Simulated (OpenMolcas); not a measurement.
# Ni³⁺ among point charges: CASSCF and CASPT2 levels and susceptibility

Aim: the splitting of the states of Ni³⁺ in the field of 2 point charges, its lowest levels with spin-orbit coupling and its magnetic susceptibility.

Program: OpenMolcas 26.06. Level of theory: state-averaged CASSCF and CASPT2, spin-orbit coupling by RASSI with atomic mean-field integrals. These are calculated values, not measurements, unless marked.

### Step 1. The system

```
Species                           : Ni³⁺ (nickel, Z = 28, 25 electrons)
Basis                             : ANO-RCC-VDZP [5s4p2d1f], 34 functions
Scalar Hamiltonian                : DKH2, point nucleus
Inactive shells                   : 1s 2s 2p 3s 3p
Active space                      : 7 electrons in 5 orbitals (3d)
Some configurations of this space : 3d⁷
Orbitals                          : optimised for each spin and parity, averaged over all roots
```

The outer shells:

3d7
```
3d [↑↓][↑↓][↑ ][↑ ][↑ ]
```

The ion sits among 2 point charges of -1 e arranged as a linear pair (D∞h), 1.81 Å from the ion.

Each step is its own input file, run in one work folder so that later steps find the files of earlier ones. Labels, J, g values, rates, χT and fits are worked out afterwards by a script from the matrices that RASSI stores. The input lists half of the charges; inversion (Group=XYZ) makes the rest.

### Step 2. GATEWAY and SEWARD: basis and integrals

a.inp reads:

```
&GATEWAY
Coord
1

Ni 0.0 0.0 0.0
Basis=ANO-RCC-VDZP
Group=XYZ
NoMove
AngMom=0.0 0.0 0.0
AMFI
XField
1 Angstrom 0
0.000000 0.000000 1.810000 -1.000000
&SEWARD
```

Command:

```sh
$ OMP_NUM_THREADS=1 MOLCAS_MEM=1689 MOLCAS_PROJECT=a pymolcas a.inp > a.log
```

The log of the run:

```text
Basis set label: NI.ANO-RCC...5S4P2D1F.

      Electronic valence basis set:
      ------------------
      Associated Effective Charge  28.000000 au
      Associated Actual Charge     28.000000 au
      Nuclear Model: Point charge

      Shell  nPrim  nBasis  Cartesian Spherical Contaminant
         s      21       5        X
         p      15       4        X
         d      10       2                 X
         f       6       1                 X
                  Relativistic Douglas-Kroll-Hess integrals:
                    - DKH order of Hamiltonian: 2
                    - DKH order of Properties : 0
                  Atomic mean-field integrals
```

### Step 3. CASSCF: quartets of even parity, 10 roots

a.inp reads:

```
&RASSCF
FileOrb=start.orb
Symmetry=1
Spin=4
nActEl=7 0 0
Inactive=3 6
Ras2=5 0
CIRoot=10 10 1
SDav=10
CIMx=300
Iter=120 100
PrWF=0.3
OrbListing=Nothing
MaxOrb=0
>>> COPY $Project.JobIph JOB001
```

Command:

```sh
$ OMP_NUM_THREADS=1 MOLCAS_MEM=1689 MOLCAS_PROJECT=a pymolcas a.inp > a.log
```

start.orb holds the contracted functions of the basis, ordered by shell, or the orbitals of the step before.

The log of the run:

```text
Wave function specifications:
      -----------------------------

      Number of closed shell electrons          18
      Number of electrons in active shells       7
      Max number of holes in RAS1 space          0
      Max nr of electrons in RAS3 space          0
      Number of inactive orbitals                9
      Number of active orbitals                  5
      Number of secondary orbitals              20
      Spin quantum number                      1.5
      State symmetry                             1
Orbital specifications:
      -----------------------

      Symmetry species                           1   2
                                                ag  au
      Frozen orbitals                            0   0
      Inactive orbitals                          3   6
      Active orbitals                            5   0
      RAS1 orbitals                              0   0
      RAS2 orbitals                              5   0
      RAS3 orbitals                              0   0
      Secondary orbitals                         7  13
      Deleted orbitals                           0   0
      Number of basis functions                 15  19
      Number of CSFs                            10
      Number of root(s) required                10
      Iter CI   SX   CI       RASSCF       Energy    max ROT     max BLB   max BLB  Level Ln srch  Step   QN
          iter iter root      energy       change     param      element    value   shift minimum  type update
 Nr of preliminary CI iterations:   1
      Total energies have been shifted. Add                -1000.00 au
        1   1    7    0  -518.27928870    0.00E+00  -1.66E-01*   6  13 1  6.72E-01*  0.00   0.00    SX    NO
        2   1    7    0  -518.59367945   -3.14E-01*  8.08E-02    5  11 2  4.32E-01*  0.00   0.00    SX    NO
        3   1    6    0  -518.63403732   -4.04E-02*  6.37E-02    6  12 2 -2.34E-01*  0.00   0.00    SX    NO
        4   1    6    0  -518.65572812   -2.17E-02*  4.75E-02    5  11 2  1.84E-01*  0.00   0.00    SX    NO
        5   1    6    0  -518.66444805   -8.72E-03* -1.91E-02    6  12 2 -1.39E-01*  0.00   0.56    LS   YES
        6   1    6    0  -518.67923171   -1.48E-02* -2.21E-03    7  14 1  1.06E-02*  0.00   1.10    QN   YES
        7   1    4    0  -518.67935373   -1.22E-04* -5.96E-05    5  11 2  8.99E-04*  0.00   0.98    QN   YES
        8   1    4    0  -518.67935398   -2.50E-07*  1.08E-05    5  11 2  9.82E-05   0.00   1.11    QN   YES
        9   1    3    0  -518.67935398   -4.08E-09   1.14E-06    6  13 1  2.22E-06   0.00   1.01    QN   YES
      Convergence after  9 iterations
       10   1    3    0  -518.67935398   -7.05E-12   1.14E-06    6  10 1 -1.84E-07   0.00   1.01    QN   YES
      Natural orbitals and occupation numbers for root  1
      sym 1:   1.500000   1.500000   1.000000   1.500000   1.500000
      Natural orbitals and occupation numbers for root  2
      sym 1:   1.500000   1.500000   1.000000   1.500000   1.500000
      Natural orbitals and occupation numbers for root  3
      sym 1:   1.403977   1.596023   1.000000   1.596023   1.403977
::    RASSCF root number  1 Total energy:  -1518.71746261
::    RASSCF root number  2 Total energy:  -1518.71746261
::    RASSCF root number  3 Total energy:  -1518.70876322
::    RASSCF root number  4 Total energy:  -1518.70667272
::    RASSCF root number  5 Total energy:  -1518.70667272
::    RASSCF root number  6 Total energy:  -1518.70493074
::    RASSCF root number  7 Total energy:  -1518.70493074
::    RASSCF root number  8 Total energy:  -1518.63053324
::    RASSCF root number  9 Total energy:  -1518.59805560
::    RASSCF root number 10 Total energy:  -1518.59805560
```

### Step 4. CASSCF: doublets of even parity, 40 roots

a.inp reads:

```
&RASSCF
FileOrb=start.orb
Symmetry=1
Spin=2
nActEl=7 0 0
Inactive=3 6
Ras2=5 0
CIRoot=40 40 1
SDav=40
CIMx=300
Iter=120 100
PrWF=0.3
OrbListing=Nothing
MaxOrb=0
>>> COPY $Project.JobIph JOB002
```

The log of the run:

```text
Wave function specifications:
      -----------------------------

      Number of closed shell electrons          18
      Number of electrons in active shells       7
      Max number of holes in RAS1 space          0
      Max nr of electrons in RAS3 space          0
      Number of inactive orbitals                9
      Number of active orbitals                  5
      Number of secondary orbitals              20
      Spin quantum number                      0.5
      State symmetry                             1
Orbital specifications:
      -----------------------

      Symmetry species                           1   2
                                                ag  au
      Frozen orbitals                            0   0
      Inactive orbitals                          3   6
      Active orbitals                            5   0
      RAS1 orbitals                              0   0
      RAS2 orbitals                              5   0
      RAS3 orbitals                              0   0
      Secondary orbitals                         7  13
      Deleted orbitals                           0   0
      Number of basis functions                 15  19
      Number of CSFs                            40
      Number of root(s) required                40
      Iter CI   SX   CI       RASSCF       Energy    max ROT     max BLB   max BLB  Level Ln srch  Step   QN
          iter iter root      energy       change     param      element    value   shift minimum  type update
 Nr of preliminary CI iterations:   1
      Total energies have been shifted. Add                -1000.00 au
        1   1    5    0  -518.53990269    0.00E+00   5.96E-03    4  11 1 -1.72E-02*  0.00   0.00    SX    NO
        2   1    6    0  -518.54013573   -2.33E-04* -3.64E-03    6  12 2 -1.67E-02*  0.00   0.00    SX    NO
        3   1    6    0  -518.54019427   -5.85E-05* -3.09E-03    6  12 2  1.11E-02*  0.00   0.00    SX    NO
        4   1    6    0  -518.54022934   -3.51E-05*  2.46E-03    6  12 2 -9.25E-03*  0.00   0.00    SX    NO
        5   1    6    0  -518.54025227   -2.29E-05*  1.09E-03    6  12 2  7.38E-03*  0.00   0.55    LS   YES
        6   1    4    0  -518.54029365   -4.14E-05* -7.21E-06    4  11 1 -3.29E-05   0.00   1.01    QN   YES
        7   1    3    0  -518.54029366   -1.41E-09   5.46E-07    6  12 2 -3.66E-06   0.00   1.04    QN   YES
      Convergence after  7 iterations
        8   1    3    0  -518.54029366   -8.19E-12   5.46E-07    6  12 2 -5.65E-07   0.00   1.04    QN   YES
      Natural orbitals and occupation numbers for root  1
      sym 1:   1.653621   1.270006   0.734192   1.671090   1.671090
      Natural orbitals and occupation numbers for root  2
      sym 1:   1.270006   1.653621   0.734192   1.671090   1.671090
      Natural orbitals and occupation numbers for root  3
      sym 1:   1.531742   1.557430   1.160322   1.342190   1.408315
::    RASSCF root number  1 Total energy:  -1518.61726045
::    RASSCF root number  2 Total energy:  -1518.61726045
::    RASSCF root number  3 Total energy:  -1518.61650065
::    RASSCF root number  4 Total energy:  -1518.61650065
::    RASSCF root number  5 Total energy:  -1518.61587783
::    RASSCF root number  6 Total energy:  -1518.61301605
::    RASSCF root number  7 Total energy:  -1518.61301605
::    RASSCF root number  8 Total energy:  -1518.60550289
::    RASSCF root number  9 Total energy:  -1518.60550289
::    RASSCF root number 10 Total energy:  -1518.59683095
::    RASSCF root number 11 Total energy:  -1518.59540735
::    RASSCF root number 12 Total energy:  -1518.59540735
::    RASSCF root number 13 Total energy:  -1518.58950760
::    RASSCF root number 14 Total energy:  -1518.58950760
::    RASSCF root number 15 Total energy:  -1518.58873709
::    RASSCF root number 16 Total energy:  -1518.58873709
::    RASSCF root number 17 Total energy:  -1518.58160849
::    RASSCF root number 18 Total energy:  -1518.58160849
::    RASSCF root number 19 Total energy:  -1518.57663730
::    RASSCF root number 20 Total energy:  -1518.57663730
::    RASSCF root number 21 Total energy:  -1518.57401988
::    RASSCF root number 22 Total energy:  -1518.57073117
::    RASSCF root number 23 Total energy:  -1518.57073117
::    RASSCF root number 24 Total energy:  -1518.56159929
::    RASSCF root number 25 Total energy:  -1518.55978661
::    RASSCF root number 26 Total energy:  -1518.55978661
::    RASSCF root number 27 Total energy:  -1518.55532255
::    RASSCF root number 28 Total energy:  -1518.55532255
::    RASSCF root number 29 Total energy:  -1518.48645119
::    RASSCF root number 30 Total energy:  -1518.48416002
```

### Step 5. RASSI: spin-orbit coupling between the states

a.inp reads:

```
&RASSI
NrOfJobIphs=2 10 40
1 2 3 4 5 6 7 8 9 10
1 2 3 4 5 6 7 8 9 10 11 12 13 14 15 16 17 18 19 20 21 22 23 24 25 26 27
28 29 30 31 32 33 34 35 36 37 38 39 40
IphNames
JOB001
JOB002
EJob
SpinOrbit
DIPRint=1.0
SOCoupling=1000.0
Subsets=2
Property=9
'ANGMOM' 1 'ANGMOM' 2 'ANGMOM' 3 'MLTPL  1' 1 'MLTPL  1' 2 'MLTPL  1' 3
'AMFI' 1 'AMFI' 2 'AMFI' 3
SOProperty=3
'ANGMOM' 1 'ANGMOM' 2 'ANGMOM' 3
```

The log of the run:

```text
SPIN-FREE ENERGIES:
  (Shifted by EMIN (a.u.) =      -1518.7174626137)

 SF State       Relative EMIN(au)   Rel lowest level(eV)    D:o, cm**(-1)      L_eff

     1             0.0000000000        0.0000000000              0.0000         3.0
     2             0.0000000000        0.0000000000              0.0000         3.0
     3             0.0086993948        0.2367225926           1909.2965         2.9
     4             0.0107898891        0.2936078390           2368.1069         3.0
     5             0.0107898891        0.2936078390           2368.1069         3.0
     6             0.0125318737        0.3410096555           2750.4284         3.0
     7             0.0125318737        0.3410096555           2750.4284         3.0
     8             0.0869293775        2.3654688660          19078.7931         1.2
    11             0.1002021614        2.7266397172          21991.8324         4.0
    12             0.1002021614        2.7266397172          21991.8324         4.0
    13             0.1009619592        2.7473148690          22158.5888         4.0
    14             0.1009619592        2.7473148690          22158.5888         4.0
    15             0.1015847880        2.7642629023          22295.2839         4.0
    16             0.1044465640        2.8421357942          22923.3711         4.0
    17             0.1044465640        2.8421357942          22923.3711         4.0
    18             0.1119597233        3.0465792736          24572.3190         4.0
    19             0.1119597233        3.0465792736          24572.3190         4.0
    10             0.1194070185        3.2492305001          26206.8114         1.1
     9             0.1194070185        3.2492305001          26206.8114         1.1
    20             0.1206316605        3.2825547071          26475.5892         4.9
    21             0.1220552657        3.3212929795          26788.0345         4.5
    22             0.1220552657        3.3212929795          26788.0345         4.5
    23             0.1279550156        3.4818333513          28082.8799         4.8
    24             0.1279550156        3.4818333513          28082.8799         4.8
    25             0.1287255247        3.5027999727          28251.9871         2.2
    26             0.1287255247        3.5027999727          28251.9871         2.2
    27             0.1358541198        3.6967789268          29816.5329         4.9
    28             0.1358541198        3.6967789268          29816.5329         4.9
    29             0.1408253163        3.8320520745          30907.5844         2.3
    30             0.1408253163        3.8320520745          30907.5844         2.3
    31             0.1434427344        3.9032756490          31482.0412         1.2
    32             0.1467314482        3.9927661121          32203.8305         5.0
    33             0.1467314482        3.9927661121          32203.8305         5.0
    34             0.1558633239        4.2412571075          34208.0456         2.0
    35             0.1576760026        4.2905826083          34605.8825         1.9
    36             0.1576760026        4.2905826083          34605.8825         1.9
    37             0.1621400617        4.4120558461          35585.6303         5.0
    38             0.1621400617        4.4120558461          35585.6303         5.0
    39             0.2310114235        6.2861410709          50701.1470         3.1
    40             0.2333025926        6.3484869593          51204.0005         3.0
Eigenvalues of complex Hamiltonian:
   -----------------------------------
  (Shifted by EMIN (a.u.) =      -1518.7174626137)

 SO State       Relative EMIN(au)   Rel lowest level(eV)    D:o, cm**(-1)     J-value

     1            -0.0055635260        0.0000000000              0.0000         1.7
     2            -0.0055635260        0.0000000000              0.0000         1.7
     3            -0.0025352359        0.0824039723            664.6329         2.5
     4            -0.0025352359        0.0824039723            664.6329         2.5
     5             0.0006214559        0.1683019312           1357.4466         2.8
     6             0.0006214559        0.1683019312           1357.4466         2.8
     7             0.0037882163        0.2544738731           2052.4702         3.2
     8             0.0037882163        0.2544738731           2052.4702         3.2
     9             0.0041772960        0.2650612710           2137.8633         4.4
    10             0.0041772960        0.2650612710           2137.8633         4.4
    11             0.0054175574        0.2988105018           2410.0692         3.4
    12             0.0054175574        0.2988105018           2410.0692         3.4
    13             0.0069889136        0.3415692822           2754.9421         3.4
    14             0.0069889136        0.3415692822           2754.9421         3.4
    15             0.0094009029        0.4072028558           3284.3125         2.3
    16             0.0094009029        0.4072028558           3284.3125         2.3
    17             0.0108315278        0.4461321408           3598.2984         3.4
    18             0.0108315278        0.4461321408           3598.2984         3.4
    19             0.0110209859        0.4512875596           3639.8796         2.8
    20             0.0110209859        0.4512875596           3639.8796         2.8
    21             0.0139235900        0.5302714404           4276.9276         1.8
    22             0.0139235900        0.5302714404           4276.9276         1.8
    23             0.0147197550        0.5519361938           4451.6656         2.3
    24             0.0147197550        0.5519361938           4451.6656         2.3
    25             0.0165891537        0.6028051231           4861.9512         1.6
    26             0.0165891537        0.6028051231           4861.9512         1.6
    27             0.0178626055        0.6374575131           5141.4416         1.6
    28             0.0178626055        0.6374575131           5141.4416         1.6
    29             0.0861127401        2.4946382860          20120.6147         1.6
    30             0.0861127401        2.4946382860          20120.6147         1.6
    31             0.0863846872        2.5020383448          20180.3002         2.1
    32             0.0863846872        2.5020383448          20180.3002         2.1
    33             0.0972667271        2.7981537363          22568.6319         3.7
    34             0.0972667271        2.7981537363          22568.6319         3.7
    35             0.0978777177        2.8147796359          22702.7288         4.3
    36             0.0978777177        2.8147796359          22702.7288         4.3
    37             0.0991271388        2.8487781177          22976.9451         4.5
    38             0.0991271388        2.8487781177          22976.9451         4.5
    39             0.1014850870        2.9129411564          23494.4549         3.0
    40             0.1014850870        2.9129411564          23494.4549         3.0
    41             0.1033109836        2.9626263327          23895.1929         3.3
Weights of the five most important spin-orbit-free states for each spin-orbit state.

 SO State  Total energy (au)           Spin-free states, spin, and weights
 -------------------------------------------------------------------------------------------------------
    1        -0.005564       2 1.5  0.4988    1 1.5  0.4988   18 0.5  0.0012   19 0.5  0.0012   32 0.5  0.0000
    2        -0.005564       2 1.5  0.4988    1 1.5  0.4988   18 0.5  0.0012   19 0.5  0.0012   32 0.5  0.0000
    3        -0.002535       1 1.5  0.4733    2 1.5  0.4733    7 1.5  0.0257    6 1.5  0.0257   16 0.5  0.0005
    4        -0.002535       2 1.5  0.4733    1 1.5  0.4733    6 1.5  0.0257    7 1.5  0.0257   17 0.5  0.0005
    5         0.000621       1 1.5  0.4437    2 1.5  0.4437    7 1.5  0.0466    6 1.5  0.0466    4 1.5  0.0088
    6         0.000621       2 1.5  0.4437    1 1.5  0.4437    6 1.5  0.0466    7 1.5  0.0466    4 1.5  0.0088
    7         0.003788       1 1.5  0.3044    2 1.5  0.3044    3 1.5  0.0966    5 1.5  0.0817    4 1.5  0.0817
    8         0.003788       2 1.5  0.3044    1 1.5  0.3044    3 1.5  0.0966    5 1.5  0.0817    4 1.5  0.0817
    9         0.004177       3 1.5  0.5914    4 1.5  0.1915    5 1.5  0.1915    6 1.5  0.0111    7 1.5  0.0111
   10         0.004177       3 1.5  0.5914    4 1.5  0.1915    5 1.5  0.1915    6 1.5  0.0111    7 1.5  0.0111
   11         0.005418       3 1.5  0.3811    1 1.5  0.1596    2 1.5  0.1596    5 1.5  0.1450    4 1.5  0.1450
   12         0.005418       3 1.5  0.3811    1 1.5  0.1596    2 1.5  0.1596    4 1.5  0.1450    5 1.5  0.1450
```

These steps took 8.3 s in all on 1 thread, shared host.

States without spin-orbit coupling:

```csv
state,degeneracy,E (cm-1),free-ion L (%)
4Phi,2,0,F (100)
4Sigma,1,1909,F (95)
4Pi,2,2368,F (98)
4Delta,2,2750,F (100)
4Sigma,1,19079,P (95)
2Delta,2,21992,G (91)
2Pi,2,22159,G (95)
2Sigma,1,22295,G (100)
2Phi,2,22923,G (95)
2Gamma,2,24572,G (99)
4Pi,2,26207,P (98)
2Sigma,1,26476,H (96)
2Pi,2,26788,H (79)
2Delta,2,28083,H (90)
2Pi,2,28252,P (66)
2Phi,2,29817,H (95)
2Delta,2,30908,D (91)
2Sigma,1,31482,P (98)
2Gamma,2,32204,H (99)
2Sigma,1,34208,D (100)
2Pi,2,34606,D (77)
2H,2,35586,H (100)
2Sigma,1,50701,F (97)
2Pi,2,51204,F (92)
```

With spin-orbit coupling:

```csv
E (cm-1),Degeneracy,2S+1,g
0.0,2,4,0.00 0.00 12.00
664.6,2,4,0.00 0.00 8.10
1357,2,4,0.00 0.00 4.26
2052,2,4,0.00 0.00 1.49
2138,2,4,1.59 6.62 6.62
2410,2,4,0.00 0.00 3.47
2755,2,4,0.00 0.00 7.26
3284,2,4,0.00 0.00 9.90
3598,2,4,1.16 4.99 4.99
3640,2,4,0.00 0.00 4.26
4277,2,4,0.00 0.00 6.49
4452,2,4,2.23 3.27 3.27
4862,2,4,0.00 0.00 2.78
5141,2,4,0.88 0.88 0.98
20121,2,4,0.00 0.00 5.97
20180,2,4,1.99 4.11 4.11
22569,2,2,0.00 0.00 5.94
22703,2,2,0.00 0.00 3.61
22977,2,2,1.23 5.43 5.43
23494,2,2,0.00 0.00 7.98
23895,2,2,0.00 0.00 2.39
24004,2,2,0.77 3.55 3.55
24731,2,2,0.00 0.00 4.06
25195,2,2,0.00 0.00 9.99
```

The table of states holds 24 of 29 computed; the rest, higher up, is left out. Principal g values are given for doublets only; a zero marks a field direction without first-order Zeeman splitting.

Powder χT (cm³ K/mol): 4.51 at 2 K, 4.51 at 5 K, 4.52 at 10 K, 4.55 at 20 K, 4.61 at 50 K, 4.71 at 100 K, 4.81 at 150 K, 4.90 at 200 K, 4.97 at 250 K, 5.01 at 300 K.

Orbitals of the lowest block (energies include the constant potential of the surroundings):

```
shell     space  energy (hartree)  mean occupation  ⟨r²⟩ (bohr²)
   1s  inactive         -309.6200            2.000       0.00389
   2s  inactive          -39.4979            2.000        0.0700
   2p  inactive          -33.9589            6.000        0.0567
   3s  inactive           -5.8904            2.000         0.630
   3p  inactive           -4.1823            6.000         0.702
   3d      RAS2                              7.000          1.08
```

(Continued in part 2 of 2.)
